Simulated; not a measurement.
# SrHgN: one candidate of a structure search

The task: take a trial cell of SrHgN to zero force and stress.

Method: DFT PBE, scalar-relativistic, plane waves, PAW.

## Step 1: Starting point

Symmetry: P-6m2, No. 187, hexagonal system. Conventional cell: a = 4.520 Å, b = 4.520 Å, c = 4.118 Å, α = 90.00°, β = 90.00°, γ = 120.00°. Sr (site symmetry -6m2) has 6 N at 3.32 Å and 6 Hg at 3.32 Å as nearest neighbours. Hg (site symmetry -6m2) is surrounded by 3 N at 2.61 Å. Around N (site symmetry -6m2) lie 3 Hg at 2.61 Å and 6 Sr at 3.32 Å.

Structure file:

```xyz
3
Lattice="4.5198 0.0000 0.0000 -2.2599 3.9143 0.0000 0.0000 0.0000 4.1176" Properties=species:S:1:pos:R:3 pbc="T T T"
Sr    0.0000    2.6095    0.0000
Hg    0.0000    0.0000    2.0588
N     2.2599    1.3048    2.0588
```

A structure generator made this guess: species swapped into a database cell of CaSiAu (P-6m2, No. 187), with Sr on the Ca sites, Hg on the Si sites and N on the Au sites. The dimensions are guesses.

## Step 2: The guess as it stands, on a coarse mesh

File input.yaml:

```yaml
crystal:
  lattice:
    - [4.51980275, 0.0, 0.0]
    - [-2.25990138, 3.914264, 0.0]
    - [0.0, 0.0, 4.11760004]
  atoms:
    - { symbol: Sr, position: [0.33333333, 0.66666667, 0.0] }
    - { symbol: Hg, position: [0.0, 0.0, 0.5] }
    - { symbol: "N", position: [0.66666667, 0.33333333, 0.5] }
basis:
  ecutwfc: 420
kpoints:
  mp_grid: { grid: [6, 6, 4] }
hamiltonian:
  xc: pbe
scf:
  occupations: { method: gaussian, width: 0.1 }
  lower_state_search: "off"
output:
  forces: true
  stress: true
  eigenvalues: true
```

The run is started by

```
$ dft run input.yaml --threads 1 --pin off --max-ram 2560MiB --backend cpu --events-out ev --progress --plain --runs-dir out
```

Output, cut to the lines that bear on the results:

```text
Warning: RAYON_NUM_THREADS=1 ignored (pool sized by the plan → 1); use --threads N
[...]
Pseudopotentials: kind: paw
Pseudopotential: Sr, paw, valence charge 10, recommended cutoff 420 eV (normal), Sr.paw
Pseudopotential: Hg, paw, valence charge 20, recommended cutoff 420 eV (normal), Hg.paw
Pseudopotential: N, paw, valence charge 5, recommended cutoff 420 eV (normal), N.paw
Functional definition: PBE
[...]
Crystal: 3 atoms, lattice volume = 72.847 Å³
Basis set: ecut = 420 eV, 1435 PW (Γ), exchange–correlation on 64×64×60 points (8 copies of the dense FFT grid, shifted against one another)
Bands: 22, of which v1, the nominal top of the filled ones, is band 18 counted from 1 (17 counted from 0)
Symmetry: 12 space group operations
Space group: P-6m2 (ITA 187), of the structure as read, at distance tolerance 4.2e-5 Å
k-points: 21 of 144 (time reversal used)
[...]
SCF iter   1: F=—  HF=-17740.481220 eV  |F-HF|=—  |Δ(HF+E_count)|=         —  Δρ=5.63e-3  dr2=1.09e-2  ethr=1.77e-3  ⟨swp⟩=6.4  Hψ=2402  notcnv=0
[...]
SCF iter   8: F=-17740.482377 eV  HF=-17740.482377 eV  |F-HF|=3.53e-9  |Δ(HF+E_count)|=   1.88e-9  Δρ=3.13e-6  dr2=1.18e-8  ethr=2.86e-10  ⟨swp⟩=6.0  Hψ=1952  notcnv=0
[...]
SCF converged after 8 iterations
Free energy (F): -17740.482377 eV
[...]
E sigma→0 (E₀):  -17740.474299 eV
Entropy (-TS):   -0.016156 eV (-5.385 meV/atom)
Fermi energy:    9.213321 eV
[...]
--- Forces (eV/Å), atoms counted from 1 ---
  atom   1  Sr     0.00000000    -0.00000000     0.00000000
  atom   2  Hg     0.00000000    -0.00000000     0.00000000
  atom   3  N     -0.00000000     0.00000000     0.00000000
[...]
--- Stress (GPa, compression-positive) ---
       -7.587707       0.000000       0.000000
        0.000000      -7.587707       0.000000
       -0.000000       0.000000      -1.728459
  P = ⅓ Tr σ = -5.6346 GPa (-56.346 kbar)
--- Band table (eV; the first three rows and the last of 21) ---
  k-point 0: bands = ["-105.8079", "-54.3216", "-54.2048", "-54.2048", "-26.5977", "-8.5508", "-8.5508", "-8.5455", "-3.3824", "2.0418", "2.1428", "2.1428", "2.2939", "2.2939", "5.2491", "8.1109", "8.1109", "8.3807", "11.1739", "12.3708", "12.3708", "14.1933"]
[...]
```

It took 2.9 s on 1 thread of Arm Neoverse V2, shared host; peak memory 0.33 GiB.

From the probe: pressure -5.6 GPa, largest force 0.00 eV/Å, gap on this mesh none (metal). A cheap, loose relaxation comes first.

## Step 3: Coarse relaxation

Edit input.yaml of step 2 so:

```diff
@@ -22 +22,6 @@
   eigenvalues: true
+relax:
+  adjacent_minimum: "off"
+  f_tol: 0.04
+  max_steps: 70
+  cell: { stress_tol: 0.4 }
```

The run is started by

```
$ dft run input.yaml --threads 1 --pin off --max-ram 2560MiB --backend cpu --events-out ev --progress --plain --runs-dir out
```

Output:

```text
Warning: RAYON_NUM_THREADS=1 ignored (pool sized by the plan → 1); use --threads N
Engine: dft, aarch64-unknown-linux-gnu
[... 5 set-up lines as earlier in the session ...]
  parameter kappa = 0.804
  parameter beta = 0.06672455060314922
  exchange = pbe_x(kappa = kappa, mu = beta*pi^2/3)
  correlation = pbe_c(beta = beta)
Crystal: 3 atoms, lattice volume = 72.847 Å³
Basis set: ecut = 420 eV, 1435 PW (Γ), exchange–correlation on 64×64×60 points (8 copies of the dense FFT grid, shifted against one another)
Bands: 22, of which v1, the nominal top of the filled ones, is band 18 counted from 1 (17 counted from 0)
[... 2 set-up lines as earlier in the session ...]
k-points: 21 of 144 (time reversal used)
Non-local potential: Sr, projectors of the file, l = 0: 3, l = 1: 2, l = 2: 2
Non-local potential: Hg, projectors of the file, l = 0: 3, l = 1: 2, l = 2: 2, l = 3: 1
Non-local potential: N, projectors of the file, l = 0: 2, l = 1: 2, l = 2: 1
PAW form: soft (Blöchl's): semilocal exchange-correlation on the pseudo side does not see the compensation charge
PAW one-centre angular grid: Sr, 110 points (default); XC on 64 Gauss nodes
PAW one-centre angular grid: Hg, 590 points (default); XC on 64 Gauss nodes
PAW one-centre angular grid: N, 110 points (default); XC on 64 Gauss nodes
Initial density: superposition of atomic densities (neutral atoms: chi_scale 0, normalization atom), corrected by the library's trained network
Initial wavefunctions: pseudopotential atomic-orbital guess
Functional: x = pbe(κ = 0.804, μ = 0.2195149727645171), c = pbe(β = 0.06672455060314922)
SCF iter   1: F=—  HF=-17740.481220 eV  |F-HF|=—  |Δ(HF+E_count)|=         —  Δρ=5.63e-3  dr2=1.09e-2  ethr=1.77e-3  ⟨swp⟩=6.4  Hψ=2402  notcnv=0
preconditioner: auto → Kerker (q_TF=auto, 2.415 Å⁻¹)  [metal: Δε(μ)=0.025 eV  Ē_g=11.423 eV  σ=0.100 eV  W_gap=0.14  n_scr=20 (ndim 8)  ℏωp=21.8 eV  f_vac=0.000  D(μ)=3.23/eV (n_scr^D=26)]
SCF iter   2: F=—  HF=-17740.483294 eV  |F-HF|=—  |Δ(HF+E_count)|=   2.07e-3  Δρ=3.01e-3  dr2=4.65e-3  ethr=3.13e-5  ⟨swp⟩=2.1  Hψ=786  notcnv=0
SCF iter   3: F=—  HF=-17740.482520 eV  |F-HF|=—  |Δ(HF+E_count)|=   7.74e-4  Δρ=9.74e-4  dr2=8.89e-4  ethr=1.33e-5  ⟨swp⟩=1.5  Hψ=545  notcnv=0
SCF iter   4: F=—  HF=-17740.482382 eV  |F-HF|=—  |Δ(HF+E_count)|=   1.38e-4  Δρ=2.72e-4  dr2=1.24e-4  ethr=2.54e-6  ⟨swp⟩=2.5  Hψ=631  notcnv=0
SCF iter   5: F=—  HF=-17740.482367 eV  |F-HF|=—  |Δ(HF+E_count)|=   1.50e-5  Δρ=1.06e-4  dr2=1.77e-5  ethr=3.55e-7  ⟨swp⟩=2.1  Hψ=546  notcnv=0
SCF iter   6: F=—  HF=-17740.482378 eV  |F-HF|=—  |Δ(HF+E_count)|=   1.06e-5  Δρ=3.49e-5  dr2=1.39e-6  ethr=5.06e-8  ⟨swp⟩=2.1  Hψ=554  notcnv=0
SCF iter   7: F=—  HF=-17740.482377 eV  |F-HF|=—  |Δ(HF+E_count)|=   5.04e-8  Δρ=1.10e-5  dr2=1.29e-7  ethr=3.97e-9  ⟨swp⟩=2.5  Hψ=746  notcnv=0
SCF iter   8: F=-17740.482377 eV  HF=-17740.482377 eV  |F-HF|=3.56e-9  |Δ(HF+E_count)|=   1.59e-9  Δρ=3.13e-6  dr2=1.18e-8  ethr=2.86e-10  ⟨swp⟩=6.0  Hψ=1969  notcnv=0
SCF 1 converged in 8 iterations: F = -17740.482377 eV  dr2 = 1.18e-8
relax step   1: F+E_penalty+E_count = -17740.48237745 eV  Δ(F+E_penalty+E_count) = +0.000e0 eV  max|allowed force component| = 6.168e-17 eV/Å  Δτ_max = 0.0000 Å  P = -5.635 GPa  Ω = 72.847 Å³  (8 SCF iters, dr2 threshold 1.00e-7 eV, accepted)
Crystal: 3 atoms, lattice volume = 65.607 Å³
Basis set: ecut = 420 eV, 1279 PW (Γ), exchange–correlation on 64×64×60 points (8 copies of the dense FFT grid, shifted against one another)
Initial density: handed on by an earlier stage of this run
Initial wavefunctions: those handed on with the density
iter 1 solved again at ethr=2.89e-4 eV; its pass at ethr=3.10e-3 eV (dr2=1.01e-1 eV) is discarded
SCF iter   1: F=—  HF=-17740.755170 eV  |F-HF|=—  |Δ(HF+E_count)|=         —  Δρ=8.44e-3  dr2=1.02e-1  ethr=2.89e-4  ⟨swp⟩=1.0  Hψ=2821  notcnv=0
preconditioner: auto → Resta (q_TF=auto, 2.457 Å⁻¹)  ε∞=4.8  [insulator: Δε(μ)=0.103 eV  Ē_g=11.690 eV  σ=0.100 eV  W_gap=0.53  n_scr=20 (ndim 8)  ℏωp=22.9 eV  f_vac=0.000  D(μ)=2.27/eV (n_scr^D=20)  ε∞_Penn≈4.8]
SCF iter   2: F=—  HF=-17740.730585 eV  |F-HF|=—  |Δ(HF+E_count)|=   2.46e-2  Δρ=3.76e-3  dr2=2.37e-2  ethr=2.89e-4  ⟨swp⟩=2.3  Hψ=578  notcnv=0
SCF iter   3: F=—  HF=-17740.722897 eV  |F-HF|=—  |Δ(HF+E_count)|=   7.69e-3  Δρ=9.55e-4  dr2=9.93e-4  ethr=6.78e-5  ⟨swp⟩=2.0  Hψ=631  notcnv=0
SCF iter   4: F=—  HF=-17740.722707 eV  |F-HF|=—  |Δ(HF+E_count)|=   1.89e-4  Δρ=2.98e-4  dr2=4.82e-5  ethr=2.84e-6  ⟨swp⟩=2.0  Hψ=723  notcnv=0
SCF iter   5: F=—  HF=-17740.722741 eV  |F-HF|=—  |Δ(HF+E_count)|=   3.33e-5  Δρ=5.71e-5  dr2=1.98e-6  ethr=1.38e-7  ⟨swp⟩=2.2  Hψ=744  notcnv=0
SCF iter   6: F=-17740.722742 eV  HF=-17740.722742 eV  |F-HF|=6.72e-8  |Δ(HF+E_count)|=   1.28e-6  Δρ=1.24e-5  dr2=1.41e-7  ethr=8.57e-10  ⟨swp⟩=8.1  Hψ=2310  notcnv=0
SCF 2 converged in 6 iterations: F = -17740.722742 eV  dr2 = 1.41e-7
relax step   2: F+E_penalty+E_count = -17740.72274204 eV  Δ(F+E_penalty+E_count) = -2.404e-1 eV  max|allowed force component| = 8.481e-17 eV/Å  Δτ_max = 0.0000 Å  P = -1.577 GPa  Ω = 65.607 Å³  energy of the carried Pulay correction = +6.191e-3 eV  (6 SCF iters, dr2 threshold 3.00e-7 eV, accepted)
Crystal: 3 atoms, lattice volume = 63.195 Å³
Basis set: ecut = 420 eV, 1195 PW (Γ), exchange–correlation on 64×64×60 points (8 copies of the dense FFT grid, shifted against one another)
iter 1 solved again at ethr=6.44e-5 eV; its pass at ethr=3.10e-3 eV (dr2=2.25e-2 eV) is discarded
SCF iter   1: F=—  HF=-17740.752769 eV  |F-HF|=—  |Δ(HF+E_count)|=         —  Δρ=4.67e-3  dr2=2.28e-2  ethr=6.44e-5  ⟨swp⟩=2.1  Hψ=2718  notcnv=0
preconditioner: auto → Kerker (q_TF=auto, 2.472 Å⁻¹)  [metal: Δε(μ)=0.073 eV  Ē_g=11.912 eV  σ=0.100 eV  W_gap=0.39  n_scr=20 (ndim 8)  ℏωp=23.4 eV  f_vac=0.000  D(μ)=2.46/eV (n_scr^D=20)]
SCF iter   2: F=—  HF=-17740.748564 eV  |F-HF|=—  |Δ(HF+E_count)|=   4.21e-3  Δρ=2.55e-3  dr2=8.28e-3  ethr=6.44e-5  ⟨swp⟩=1.0  Hψ=462  notcnv=0
SCF iter   3: F=—  HF=-17740.746074 eV  |F-HF|=—  |Δ(HF+E_count)|=   2.49e-3  Δρ=6.02e-4  dr2=5.77e-4  ethr=2.37e-5  ⟨swp⟩=2.1  Hψ=589  notcnv=0
SCF iter   4: F=—  HF=-17740.745955 eV  |F-HF|=—  |Δ(HF+E_count)|=   1.19e-4  Δρ=2.06e-4  dr2=2.97e-5  ethr=1.65e-6  ⟨swp⟩=2.1  Hψ=659  notcnv=0
SCF iter   5: F=—  HF=-17740.745993 eV  |F-HF|=—  |Δ(HF+E_count)|=   3.88e-5  Δρ=6.94e-5  dr2=2.75e-6  ethr=8.47e-8  ⟨swp⟩=2.3  Hψ=809  notcnv=0
SCF iter   6: F=-17740.745994 eV  HF=-17740.745994 eV  |F-HF|=4.95e-8  |Δ(HF+E_count)|=   4.34e-7  Δρ=1.50e-5  dr2=1.92e-7  ethr=8.57e-10  ⟨swp⟩=7.2  Hψ=2324  notcnv=0
SCF 3 converged in 6 iterations: F = -17740.745994 eV  dr2 = 1.92e-7
relax step   3: F+E_penalty+E_count = -17740.74599391 eV  Δ(F+E_penalty+E_count) = -2.325e-2 eV  max|allowed force component| = 2.344e-16 eV/Å  Δτ_max = 0.0000 Å  P = +0.805 GPa  Ω = 63.195 Å³  energy of the carried Pulay correction = +8.192e-3 eV  (6 SCF iters, dr2 threshold 3.00e-7 eV, accepted)
Crystal: 3 atoms, lattice volume = 64.093 Å³
Basis set: ecut = 420 eV, 1219 PW (Γ), exchange–correlation on 64×64×60 points (8 copies of the dense FFT grid, shifted against one another)
iter 1 solved again at ethr=6.80e-6 eV; its pass at ethr=3.10e-3 eV (dr2=2.38e-3 eV) is discarded
SCF iter   1: F=—  HF=-17740.748984 eV  |F-HF|=—  |Δ(HF+E_count)|=         —  Δρ=1.39e-3  dr2=2.41e-3  ethr=6.80e-6  ⟨swp⟩=2.1  Hψ=2737  notcnv=0
preconditioner: auto → Kerker (q_TF=auto, 2.467 Å⁻¹)  [metal: Δε(μ)=0.071 eV  Ē_g=11.937 eV  σ=0.100 eV  W_gap=0.37  n_scr=20 (ndim 8)  ℏωp=23.2 eV  f_vac=0.000  D(μ)=2.36/eV (n_scr^D=20)]
SCF iter   2: F=—  HF=-17740.748511 eV  |F-HF|=—  |Δ(HF+E_count)|=   4.73e-4  Δρ=7.64e-4  dr2=9.05e-4  ethr=6.80e-6  ⟨swp⟩=1.0  Hψ=462  notcnv=0
SCF iter   3: F=—  HF=-17740.748226 eV  |F-HF|=—  |Δ(HF+E_count)|=   2.85e-4  Δρ=2.06e-4  dr2=6.70e-5  ethr=2.59e-6  ⟨swp⟩=2.0  Hψ=612  notcnv=0
SCF iter   4: F=—  HF=-17740.748215 eV  |F-HF|=—  |Δ(HF+E_count)|=   1.09e-5  Δρ=5.56e-5  dr2=2.67e-6  ethr=1.92e-7  ⟨swp⟩=2.7  Hψ=716  notcnv=0
iter 5 did not close the SCF: its close was put off for the readings that it lacked (scf_convergence_deferred on its scf_iter line)
SCF iter   5: F=-17740.748216 eV  HF=-17740.748216 eV  |F-HF|=1.48e-8  |Δ(HF+E_count)|=   1.52e-7  Δρ=1.73e-5  dr2=2.11e-7  ethr=7.62e-9  ⟨swp⟩=2.0  Hψ=709  notcnv=0
SCF iter   6: F=-17740.748216 eV  HF=-17740.748216 eV  |F-HF|=2.69e-10  |Δ(HF+E_count)|=   5.74e-8  Δρ=4.98e-6  dr2=2.75e-8  ethr=6.02e-10  ⟨swp⟩=3.3  Hψ=1988  notcnv=0
SCF 4 converged in 6 iterations: F = -17740.748216 eV  dr2 = 2.75e-8
relax step   4: F+E_penalty+E_count = -17740.74821567 eV  Δ(F+E_penalty+E_count) = -2.222e-3 eV  max|allowed force component| = 1.789e-16 eV/Å  Δτ_max = 0.0000 Å  P = -0.080 GPa  Ω = 64.093 Å³  energy of the carried Pulay correction = +7.378e-3 eV  (6 SCF iters, dr2 threshold 3.00e-7 eV, accepted)
Basis set: ecut = 420 eV, 1219 PW (Γ), exchange–correlation on 60×60×60 points (8 copies of the dense FFT grid, shifted against one another)
Initial wavefunctions: pseudopotential atomic-orbital guess (no wavefunctions were taken with the density)
iter 1 solved again at ethr=3.71e-6 eV; its pass at ethr=3.10e-3 eV (dr2=1.30e-3 eV) is discarded
SCF iter   1: F=—  HF=-17740.744232 eV  |F-HF|=—  |Δ(HF+E_count)|=         —  Δρ=3.12e-4  dr2=9.33e-6  ethr=3.71e-6  ⟨swp⟩=3.0  Hψ=3514  notcnv=0
eigensolver tolerance schedule: the retry pair's looser diagonalisation over-reported the residual by 137.99 of it (diagonalisation noise at 0.20 of the residual, at the tolerance the schedule requests for it); recorded, not acted on — ethr = c·dr2/N_el stays at c = 1.0e-1
preconditioner: auto → Kerker (q_TF=auto, 2.467 Å⁻¹)  [metal: Δε(μ)=0.064 eV  Ē_g=11.917 eV  σ=0.100 eV  W_gap=0.33  n_scr=20 (ndim 8)  ℏωp=23.2 eV  f_vac=0.000  D(μ)=2.40/eV (n_scr^D=20)]
SCF iter   2: F=—  HF=-17740.744288 eV  |F-HF|=—  |Δ(HF+E_count)|=   5.63e-5  Δρ=1.59e-4  dr2=1.94e-6  ethr=2.67e-8  ⟨swp⟩=2.0  Hψ=816  notcnv=0
SCF iter   3: F=—  HF=-17740.744305 eV  |F-HF|=—  |Δ(HF+E_count)|=   1.63e-5  Δρ=1.98e-5  dr2=6.10e-8  ethr=5.54e-9  ⟨swp⟩=2.0  Hψ=663  notcnv=0
SCF iter   4: F=—  HF=-17740.744305 eV  |F-HF|=—  |Δ(HF+E_count)|=   1.82e-7  Δρ=1.70e-6  dr2=2.54e-9  ethr=1.74e-10  ⟨swp⟩=2.0  Hψ=663  notcnv=0
iter 5 did not close the SCF: its close was put off for the readings that it lacked (scf_convergence_deferred on its scf_iter line)
SCF iter   5: F=-17740.744305 eV  HF=-17740.744305 eV  |F-HF|=6.18e-11  |Δ(HF+E_count)|=  9.02e-10  Δρ=7.12e-7  dr2=7.73e-10  ethr=7.27e-12  ⟨swp⟩=2.0  Hψ=544  notcnv=0
SCF iter   6: F=-17740.744305 eV  HF=-17740.744305 eV  |F-HF|=1.09e-11  |Δ(HF+E_count)|=  1.82e-10  Δρ=2.42e-7  dr2=5.41e-11  ethr=2.21e-12  ⟨swp⟩=2.4  Hψ=1637  notcnv=0
SCF 5 converged in 6 iterations: F = -17740.744305 eV  dr2 = 5.41e-11
relax step   5: F+E_penalty+E_count = -17740.74430481 eV  Δ(F+E_penalty+E_count) = +3.911e-3 eV  max|allowed force component| = 2.375e-16 eV/Å  Δτ_max = 0.0000 Å  P = -0.165 GPa  Ω = 64.093 Å³  stress off target by 1.92e-1 GPa  SCF on the basis re-selected at this cell (its energy is not comparable with the rows above)  (6 SCF iters)
basis re-selected at this cell: Δ(F+E_penalty+E_count) = +3.911e-3 eV, ΔP = -0.085 GPa vs the last step (what re-selecting the basis moved, of the pressure what is left beyond the Pulay correction that the steps carried, after the strain that the cell walked since its last selection, with what the two solves' SCF thresholds leave and, on support functions, any second-order correction that the steps lacked; it is no measure of the basis error at this ecutwfc). The dense FFT grid was sized anew with the basis: this SCF ran on 30×30×30 points, the steps before it on 32×32×30, so part of this shift can come from that change (see relax.cell in the input reference). This SCF's stress stands 1.92e-1 GPa from its target on what of the cell is left free (relax.cell.stress_tol is 4.00e-1 GPa) and its largest allowed force component is 2.37e-16 eV/Å (relax.f_tol is 4.00e-2 eV/Å): within both
SCF converged after 6 iterations
Free energy (F): -17740.744305 eV
Harris-Foulkes:  -17740.744305 eV  (|F-HF|=1.09e-11)
Internal energy: -17740.732285 eV  (E = F + TS)
E sigma→0 (E₀):  -17740.738295 eV
Entropy (-TS):   -0.012020 eV (-4.007 meV/atom)
Fermi energy:    11.212164 eV
--- Per-component energies (eV) ---
  E_band       = -519.671612
  E_kinetic    = 972.855045
  E_local      = -3896.462029  (includes V_loc(G=0)·N_el)
  E_nonlocal   = 319.256710
  E_hartree    = 1541.635952
  E_xc         = -453.382309
  E_vxc        = -500.112223  (∫ρ·V_xc dr)
  E_paw        = -12764.151065  (= ΣΔE_a)
  E_vpaw       = -498.482062  (= ΣTr[D̂ρ^β])
  E_aug_tail   = 0.000988  (compensation charges beyond the density's cutoff)
  E_ewald      = -3460.485576
  E_smearing   = -0.012020  (= −TS)
  E_closure    = 0.000000  (closes the sum)
  Σ components = -17740.744305   (vs F -17740.744305, Δ=0.00e0)
--- Forces (eV/Å), atoms counted from 1 ---
  atom   1  Sr    -0.00000000    -0.00000000    -0.00000000
  atom   2  Hg     0.00000000     0.00000000     0.00000000
  atom   3  N      0.00000000     0.00000000     0.00000000
  max |Σ_I F_I| component: 6.94e-17 eV/Å
--- Stress (GPa, compression-positive) ---
       -0.191917       0.000000       0.000000
        0.000000      -0.191917       0.000000
        0.000000       0.000000      -0.111942
  P = ⅓ Tr σ = -0.1653 GPa (-1.653 kbar)
--- Band table (eV; the first three rows and the last of 21) ---
  k-point 0: bands = ["-104.2182", "-52.7398", "-52.6162", "-52.6162", "-24.5289", "-6.5434", "-6.4840", "-6.4840", "-2.4174", "3.4471", "3.4471", "3.5841", "3.8439", "3.8439", "7.5076", "9.4952", "9.9264", "9.9264", "12.7364", "14.4404", "14.4404", "16.1964"]
  k-point 1: bands = ["-104.2182", "-52.7400", "-52.6162", "-52.6162", "-24.5247", "-6.6765", "-6.4770", "-6.4770", "-2.2577", "3.4040", "3.4040", "3.8257", "3.8257", "3.8297", "7.5458", "9.0655", "10.0862", "10.0862", "12.8607", "14.1778", "14.1778", "15.7478"]
  k-point 2: bands = ["-104.2182", "-52.7402", "-52.6162", "-52.6162", "-24.5204", "-6.8010", "-6.4701", "-6.4701", "-2.1052", "3.3724", "3.3724", "3.7950", "3.7950", "4.1258", "7.3311", "9.0372", "10.2471", "10.2471", "12.3235", "14.4183", "14.4183", "14.7748"]
  k-point 20: bands = ["-104.2182", "-52.7401", "-52.6166", "-52.6166", "-24.5073", "-6.6727", "-6.6133", "-6.6042", "-1.9690", "3.7157", "3.7369", "3.7667", "3.9315", "4.4644", "5.5750", "8.1435", "9.2878", "11.0258", "13.1704", "13.7638", "16.1447", "16.4233"]
--- Relaxed structure (4 steps of the walk, 4 accepted, 1 SCFs on fresh bases) ---
  F+E_penalty+E_count = -17740.74430481 eV   max|allowed force component| = 2.375e-16 eV/Å   (the final SCF, on the basis selected at the relaxed cell)
  cell:  # Å, volume = 64.0933 Å³
    - [4.208544966772142, 2.6879543290304294e-9, -1.9453249589356203e-33]
    - [-2.1042724857139077, 3.644706852849835, 2.6423213429311535e-33]
    - [-1.7722167489340833e-33, 1.7563933851043147e-33, 4.178474426709667]
  atoms:
    - { symbol: Sr, position: [0.33333333333333315, 0.6666666666666665, -4.276423536147513e-50] }
    - { symbol: Hg, position: [1.271108674826309e-33, 1.7494351116361117e-34, 0.5] }
    - { symbol: N, position: [0.6666666666666665, 0.3333333333333333, 0.5] }
```

It took 16 s on 1 thread of Arm Neoverse V2, shared host; peak memory 0.35 GiB.

Relaxation path:

| step | energy from step 1 (eV/cell) | largest force component (eV/Å) | pressure (GPa) | volume (Å³) |
| --- | --- | --- | --- | --- |
| 1 | 0.0000 | 0.0000 | -5.63 | 72.85 |
| 2 | -0.2404 | 0.0000 | -1.58 | 65.61 |
| 3 | -0.2636 | 0.0000 | 0.80 | 63.19 |
| 4 | -0.2658 | 0.0000 | -0.08 | 64.09 |
| 5 | -0.2619 | 0.0000 | -0.17 | 64.09 |

Step 1 is the start. Step 5 repeats the geometry before it on a plane-wave basis chosen anew for that cell, so its energy need not be comparable with the rows above.

|  | before | after | change |
| --- | --- | --- | --- |
| a (Å) | 4.520 | 4.209 | -6.9 % |
| b (Å) | 4.520 | 4.209 | -6.9 % |
| c (Å) | 4.118 | 4.178 | +1.5 % |
| volume (Å³/atom) | 24.28 | 21.36 | -12.0 % |
| shortest distance (Å) | 2.610 | 2.430 | -6.9 % |
| space group (0.01 Å) | P-6m2 | P-6m2 | same |

The run keeps the 12 symmetry operations of the start, so it could not have lowered the symmetry.

[end of part 1 of 2]
